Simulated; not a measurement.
# AlPt: biaxial against axial strain, part 2 of 2

This session takes AlPt and sets out to map the energy over biaxial and axial strain.

DFT LDA, scalar-relativistic, plane waves, PAW. Earlier steps stand in the parts before.

### Step 8. At p = 0.000, q = 0.030

Contents of input.yaml:

```yaml
crystal:
  lattice:
    - [3.091546, 0.0, 0.0]
    - [0.0, 3.091546, 0.0]
    - [0.0, 0.0, 3.18429238]
  atoms:
    - { symbol: Al, position: [0.0, 0.0, 0.0] }
    - { symbol: Pt, position: [0.5, 0.5, 0.5] }
basis:
  ecutwfc: 420
kpoints:
  mp_grid: { grid: [16, 16, 16] }
hamiltonian:
  xc: lda
scf:
  occupations: { method: gaussian, width: 0.15 }
output:
  forces: true
  stress: true
  eigenvalues: true
```

On the command line:

```sh
$ dft run input.yaml --threads 1 --pin off --max-ram 1228MiB --backend cpu --events-out ev --progress --plain --runs-dir out
```

Standard output:

```text
Warning: RAYON_NUM_THREADS=1 ignored (pool sized by the plan → 1); use --threads N
Engine: dft, x86_64-unknown-linux-gnu
Pseudopotentials: kind: paw
Pseudopotential: Al, paw, valence charge 3, recommended cutoff 420 eV (normal), Al.paw
Pseudopotential: Pt, paw, valence charge 18, recommended cutoff 420 eV (normal), Pt.paw
Functional definition: SPW92
  exchange = slater_x
  correlation = pw_c
Crystal: 2 atoms, lattice volume = 30.434 Å³
Basis set: ecut = 420 eV, 603 PW (Γ)
Bands: 15, of which v1, the nominal top of the filled ones, is band 11 counted from 1 (10 counted from 0)
Symmetry: 16 space group operations
Space group: P4/mmm (ITA 123), of the structure as read, at distance tolerance 3.1e-5 Å
k-points: 405 of 4096
Non-local potential: Al, projectors of the file, l = 0: 2, l = 1: 2, l = 2: 1
Non-local potential: Pt, projectors of the file, l = 0: 3, l = 1: 2, l = 2: 2, l = 3: 1
PAW form: soft (Blöchl's): semilocal exchange-correlation on the pseudo side does not see the compensation charge
PAW frozen core: Al, regenerated for the run's functional, and the local potential with it (the file was generated under x = pbe(κ = 0.804, μ = 0.2195149727645171), c = pbe(β = 0.06672455060314922))
PAW frozen core: Pt, regenerated for the run's functional, and the local potential with it (the file was generated under x = pbe(κ = 0.804, μ = 0.2195149727645171), c = pbe(β = 0.06672455060314922))
PAW one-centre angular grid: Al, 110 points (default); XC on 64 Gauss nodes
PAW one-centre angular grid: Pt, 590 points (default); XC on 64 Gauss nodes
Initial density: superposition of atomic densities (neutral atoms: chi_scale 0, normalization atom), corrected by the library's trained network
Initial wavefunctions: pseudopotential atomic-orbital guess
Functional: x = slater, c = lda
SCF iter   1: F=—  HF=-12759.659481 eV  |F-HF|=—  |Δ(HF+E_count)|=         —  Δρ=4.02e-3  dr2=1.70e-3  ethr=1.77e-3  ⟨swp⟩=5.0  Hψ=28907  notcnv=0
preconditioner: auto → none  [metal: Δε(μ)=0.025 eV  Ē_g=9.964 eV  σ=0.150 eV  W_gap=0.09  n_scr=6 (ndim 8)  ℏωp=24.3 eV  f_vac=0.000  D(μ)=0.64/eV (n_scr^D=0)  sad-step TF]
SCF iter   2: F=—  HF=-12759.660119 eV  |F-HF|=—  |Δ(HF+E_count)|=   6.38e-4  Δρ=2.35e-3  dr2=8.08e-4  ethr=8.07e-6  ⟨swp⟩=2.1  Hψ=11532  notcnv=0
SCF iter   3: F=—  HF=-12759.660010 eV  |F-HF|=—  |Δ(HF+E_count)|=   1.09e-4  Δρ=3.30e-4  dr2=1.68e-5  ethr=3.85e-6  ⟨swp⟩=2.1  Hψ=10158  notcnv=0
SCF iter   4: F=—  HF=-12759.660001 eV  |F-HF|=—  |Δ(HF+E_count)|=   8.79e-6  Δρ=9.10e-5  dr2=3.09e-6  ethr=8.00e-8  ⟨swp⟩=2.0  Hψ=10234  notcnv=0
SCF iter   5: F=—  HF=-12759.660000 eV  |F-HF|=—  |Δ(HF+E_count)|=   6.05e-7  Δρ=4.30e-5  dr2=6.29e-7  ethr=1.47e-8  ⟨swp⟩=1.0  Hψ=6023  notcnv=0
SCF iter   6: F=-12759.660000 eV  HF=-12759.660000 eV  |F-HF|=2.48e-8  |Δ(HF+E_count)|=   1.54e-7  Δρ=1.07e-5  dr2=2.74e-8  ethr=4.76e-10  ⟨swp⟩=3.7  Hψ=24013  notcnv=0
SCF 1 converged in 6 iterations: F = -12759.660000 eV  dr2 = 2.74e-8
SCF converged after 6 iterations
Free energy (F): -12759.660000 eV
Harris-Foulkes:  -12759.660000 eV  (|F-HF|=2.48e-8)
Internal energy: -12759.652709 eV  (E = F + TS)
E sigma→0 (E₀):  -12759.656354 eV
Entropy (-TS):   -0.007291 eV (-3.646 meV/atom)
Fermi energy:    15.965633 eV
--- Per-component energies (eV) ---
  E_band       = -236.737944
  E_kinetic    = 663.481887
  E_local      = -2196.650539  (includes V_loc(G=0)·N_el)
  E_nonlocal   = 216.312723
  E_hartree    = 856.478374
  E_xc         = -300.763871
  E_vxc        = -333.478886  (∫ρ·V_xc dr)
  E_paw        = -9620.961734  (= ΣΔE_a)
  E_vpaw       = -299.351025  (= ΣTr[D̂ρ^β])
  E_aug_tail   = 0.000169  (compensation charges beyond the density's cutoff)
  E_ewald      = -2378.069304
  E_core_change = 0.519586  (= ΣΔE_core)
  E_smearing   = -0.007291  (= −TS)
  E_closure    = -0.000000  (closes the sum)
  Σ components = -12759.660000   (vs F -12759.660000, Δ=0.00e0)
--- Forces (eV/Å), atoms counted from 1 ---
  atom   1  Al     0.00000000     0.00000000     0.00000000
  atom   2  Pt     0.00000000     0.00000000     0.00000000
  max |Σ_I F_I| component: 1.01e-28 eV/Å
--- Stress (GPa, compression-positive) ---
      -14.085277       0.000000       0.000000
        0.000000     -14.085277       0.000000
        0.000000       0.000000     -14.656885
  P = ⅓ Tr σ = -14.2758 GPa (-142.758 kbar)
--- Band table (eV; the first three rows and the last of 405) ---
  k-point 0: bands = ["-82.8945", "-37.0115", "-37.0049", "-37.0049", "4.7175", "10.6084", "10.6439", "13.3873", "13.3873", "13.5344", "19.2091", "20.0461", "20.0461", "24.5672", "24.9061"]
  k-point 1: bands = ["-82.8945", "-37.0135", "-37.0047", "-37.0047", "4.7848", "10.6255", "10.6614", "13.3285", "13.3285", "13.5402", "18.7993", "20.1657", "20.1657", "24.7791", "25.0850"]
  k-point 2: bands = ["-82.8943", "-37.0193", "-37.0043", "-37.0043", "4.9848", "10.6749", "10.7015", "13.1689", "13.1689", "13.5569", "17.8868", "20.5072", "20.5072", "24.4352", "25.4516"]
  k-point 404: bands = ["-82.8890", "-37.0680", "-37.0680", "-37.0505", "9.7862", "9.8371", "9.8371", "14.5866", "14.7595", "16.3787", "17.7996", "17.8485", "17.8485", "20.4692", "21.6685"]
```

Wall time 9.6 s (1 thread of an x86-64 CPU, shared host); peak memory 0.49 GiB.

### Step 9. Point p = 0.030, q = -0.030

Edit input.yaml of step 8 so:

```diff
@@ -2,5 +2,5 @@
   lattice:
-    - [3.091546, 0.0, 0.0]
-    - [0.0, 3.091546, 0.0]
-    - [0.0, 0.0, 3.18429238]
+    - [3.18429238, 0.0, 0.0]
+    - [0.0, 3.18429238, 0.0]
+    - [0.0, 0.0, 2.99879962]
   atoms:
```

On the command line:

```sh
$ dft run input.yaml --threads 1 --pin off --max-ram 1228MiB --backend cpu --events-out ev --progress --plain --runs-dir out
```

Standard output:

```text
[... 31 lines left out ...]
SCF 1 converged in 6 iterations: F = -12759.661287 eV  dr2 = 2.34e-8
SCF converged after 6 iterations
Free energy (F): -12759.661287 eV
Harris-Foulkes:  -12759.661287 eV  (|F-HF|=2.10e-8)
Internal energy: -12759.653481 eV  (E = F + TS)
E sigma→0 (E₀):  -12759.657384 eV
Entropy (-TS):   -0.007806 eV (-3.903 meV/atom)
Fermi energy:    16.017433 eV
--- Per-component energies (eV) ---
  E_band       = -236.568319
  E_kinetic    = 663.497103
  E_local      = -2198.210238  (includes V_loc(G=0)·N_el)
  E_nonlocal   = 216.284429
  E_hartree    = 857.359624
  E_xc         = -300.791342
  E_vxc        = -333.513312  (∫ρ·V_xc dr)
  E_paw        = -9620.950943  (= ΣΔE_a)
  E_vpaw       = -299.337431  (= ΣTr[D̂ρ^β])
  E_aug_tail   = 0.000169  (compensation charges beyond the density's cutoff)
  E_ewald      = -2377.361870
  E_core_change = 0.519586  (= ΣΔE_core)
  E_smearing   = -0.007806  (= −TS)
  E_closure    = -0.000000  (closes the sum)
  Σ components = -12759.661287   (vs F -12759.661287, Δ=0.00e0)
--- Forces (eV/Å), atoms counted from 1 ---
  atom   1  Al     0.00000000     0.00000000     0.00000000
  atom   2  Pt     0.00000000    -0.00000000    -0.00000000
  max |Σ_I F_I| component: 8.87e-29 eV/Å
--- Stress (GPa, compression-positive) ---
      -14.253638      -0.000000      -0.000000
       -0.000000     -14.253638      -0.000000
       -0.000000      -0.000000     -13.770385
  P = ⅓ Tr σ = -14.0926 GPa (-140.926 kbar)
--- Band table (eV; the first three rows and the last of 405) ---
  k-point 0: bands = ["-82.8899", "-37.0004", "-37.0004", "-37.0000", "4.7274", "10.5512", "10.6815", "13.2453", "13.5672", "13.5672", "19.2188", "19.2188", "20.9815", "24.1203", "25.0133"]
  k-point 1: bands = ["-82.8898", "-37.0041", "-37.0001", "-37.0001", "4.8033", "10.5943", "10.7049", "13.2548", "13.4770", "13.4770", "19.3630", "19.3630", "20.4197", "24.1555", "24.8950"]
  k-point 2: bands = ["-82.8894", "-37.0157", "-36.9991", "-36.9991", "5.0284", "10.7104", "10.7723", "13.2385", "13.2385", "13.2820", "19.2602", "19.7641", "19.7641", "24.2568", "24.5659"]
  k-point 404: bands = ["-82.8839", "-37.0968", "-37.0384", "-37.0384", "9.7932", "9.7932", "9.9103", "14.5359", "14.8219", "16.4203", "17.8318", "17.8318", "17.9189", "20.5688", "21.2843"]
```

Run time: 8.5 s. Hardware: 1 thread of an x86-64 CPU, shared host; peak memory 0.48 GiB.

### Step 10. p = 0.030, q = 0.000

Edit input.yaml of step 9 so:

```diff
@@ -4,3 +4,3 @@
     - [0.0, 3.18429238, 0.0]
-    - [0.0, 0.0, 2.99879962]
+    - [0.0, 0.0, 3.091546]
   atoms:
```

On the command line:

```sh
$ dft run input.yaml --threads 1 --pin off --max-ram 1228MiB --backend cpu --events-out ev --progress --plain --runs-dir out
```

Standard output:

```text
Warning: RAYON_NUM_THREADS=1 ignored (pool sized by the plan → 1); use --threads N
[... 7 set-up lines as earlier in the session ...]
Crystal: 2 atoms, lattice volume = 31.347 Å³
Basis set: ecut = 420 eV, 611 PW (Γ)
Bands: 15, of which v1, the nominal top of the filled ones, is band 11 counted from 1 (10 counted from 0)
[... 1 set-up line as earlier in the session ...]
Space group: P4/mmm (ITA 123), of the structure as read, at distance tolerance 3.2e-5 Å
k-points: 405 of 4096
[... 10 set-up lines as earlier in the session ...]
SCF iter   1: F=—  HF=-12759.567170 eV  |F-HF|=—  |Δ(HF+E_count)|=         —  Δρ=4.00e-3  dr2=1.73e-3  ethr=1.77e-3  ⟨swp⟩=5.0  Hψ=28739  notcnv=0
preconditioner: auto → none  [metal: Δε(μ)=0.011 eV  Ē_g=9.708 eV  σ=0.150 eV  W_gap=0.04  n_scr=6 (ndim 8)  ℏωp=23.9 eV  f_vac=0.000  D(μ)=0.65/eV (n_scr^D=0)  sad-step TF]
SCF iter   2: F=—  HF=-12759.567807 eV  |F-HF|=—  |Δ(HF+E_count)|=   6.37e-4  Δρ=2.34e-3  dr2=8.37e-4  ethr=8.25e-6  ⟨swp⟩=2.1  Hψ=11493  notcnv=0
SCF iter   3: F=—  HF=-12759.567691 eV  |F-HF|=—  |Δ(HF+E_count)|=   1.16e-4  Δρ=3.43e-4  dr2=1.90e-5  ethr=3.99e-6  ⟨swp⟩=2.1  Hψ=10164  notcnv=0
SCF iter   4: F=—  HF=-12759.567683 eV  |F-HF|=—  |Δ(HF+E_count)|=   8.75e-6  Δρ=9.19e-5  dr2=3.34e-6  ethr=9.03e-8  ⟨swp⟩=2.0  Hψ=10238  notcnv=0
SCF iter   5: F=—  HF=-12759.567682 eV  |F-HF|=—  |Δ(HF+E_count)|=   6.37e-7  Δρ=4.32e-5  dr2=6.79e-7  ethr=1.59e-8  ⟨swp⟩=1.0  Hψ=6027  notcnv=0
SCF iter   6: F=-12759.567682 eV  HF=-12759.567682 eV  |F-HF|=2.61e-8  |Δ(HF+E_count)|=   1.62e-7  Δρ=1.06e-5  dr2=2.87e-8  ethr=4.76e-10  ⟨swp⟩=3.7  Hψ=23561  notcnv=0
SCF 1 converged in 6 iterations: F = -12759.567682 eV  dr2 = 2.87e-8
SCF converged after 6 iterations
Free energy (F): -12759.567682 eV
Harris-Foulkes:  -12759.567682 eV  (|F-HF|=2.61e-8)
Internal energy: -12759.560350 eV  (E = F + TS)
E sigma→0 (E₀):  -12759.564016 eV
Entropy (-TS):   -0.007332 eV (-3.666 meV/atom)
Fermi energy:    15.350608 eV
--- Per-component energies (eV) ---
  E_band       = -246.905697
  E_kinetic    = 662.094007
  E_local      = -2232.058491  (includes V_loc(G=0)·N_el)
  E_nonlocal   = 216.256657
  E_hartree    = 869.329071
  E_xc         = -300.125919
  E_vxc        = -332.663580  (∫ρ·V_xc dr)
  E_paw        = -9620.824794  (= ΣΔE_a)
  E_vpaw       = -299.183241  (= ΣTr[D̂ρ^β])
  E_aug_tail   = 0.000171  (compensation charges beyond the density's cutoff)
  E_ewald      = -2354.750637
  E_core_change = 0.519586  (= ΣΔE_core)
  E_smearing   = -0.007332  (= −TS)
  E_closure    = 0.000000  (closes the sum)
  Σ components = -12759.567682   (vs F -12759.567682, Δ=0.00e0)
--- Forces (eV/Å), atoms counted from 1 ---
  atom   1  Al     0.00000000     0.00000000     0.00000000
  atom   2  Pt     0.00000000    -0.00000000    -0.00000000
  max |Σ_I F_I| component: 1.08e-28 eV/Å
--- Stress (GPa, compression-positive) ---
      -18.233447      -0.000000      -0.000000
       -0.000000     -18.233447      -0.000000
       -0.000000      -0.000000     -17.984362
  P = ⅓ Tr σ = -18.1504 GPa (-181.504 kbar)
--- Band table (eV; the first three rows and the last of 405) ---
  k-point 0: bands = ["-83.4105", "-37.5205", "-37.5205", "-37.5188", "4.3756", "10.2071", "10.2597", "12.8066", "12.9542", "12.9542", "18.8325", "18.8325", "19.6705", "23.6658", "24.2589"]
  k-point 1: bands = ["-83.4104", "-37.5217", "-37.5202", "-37.5202", "4.4466", "10.2389", "10.2799", "12.8143", "12.8800", "12.8800", "18.9632", "18.9632", "19.1665", "23.7033", "24.1457"]
  k-point 2: bands = ["-83.4102", "-37.5298", "-37.5196", "-37.5196", "4.6574", "10.3215", "10.3380", "12.6815", "12.6815", "12.8362", "18.1041", "19.3315", "19.3315", "23.7968", "23.8327"]
  k-point 404: bands = ["-83.4058", "-37.5835", "-37.5612", "-37.5612", "9.4184", "9.4184", "9.4684", "14.0114", "14.1563", "15.6602", "17.2554", "17.2554", "17.2940", "19.6571", "20.7598"]
```

Wall time 10 s (1 thread of an x86-64 CPU, shared host); peak memory 0.48 GiB.

### Step 11. Results of the scan

Energy above the undisturbed cell in meV/atom; points alike by symmetry are filled in, and a dash was not computed:

```csv
p \ q,-0.030,-0.015,0.000,0.015,0.030
-0.030,-8.6,–,-22.3,–,-17.9
-0.015,–,–,–,–,–
0.000,-19.2,–,0.0,–,34.0
0.015,–,–,–,–,–
0.030,33.3,–,80.1,–,–
```

Pressure in GPa:

```
 p \ q  -0.030  -0.015  0.000  0.015  0.030
-0.030     9.2       –    2.0      –   -4.1
-0.015       –       –      –      –      –
 0.000    -4.3       –   -9.7      –  -14.3
 0.015       –       –      –      –      –
 0.030   -14.1       –  -18.2      –      –
```

### Step 12. What came out

This closing draws on all 2 parts.

```
                         quantity                                     value
                    highest point  80.1 meV/atom at (p, q) = (0.030, 0.000)
lowest point away from the origin         -22.3 meV/atom at (-0.030, 0.000)
```

What this shows: Of the points run, the lowest is (-0.030, 0.000), 22.3 meV/atom below the undisturbed cell, which was taken as given and not relaxed at this level. Spin-orbit coupling is left out for Pt.
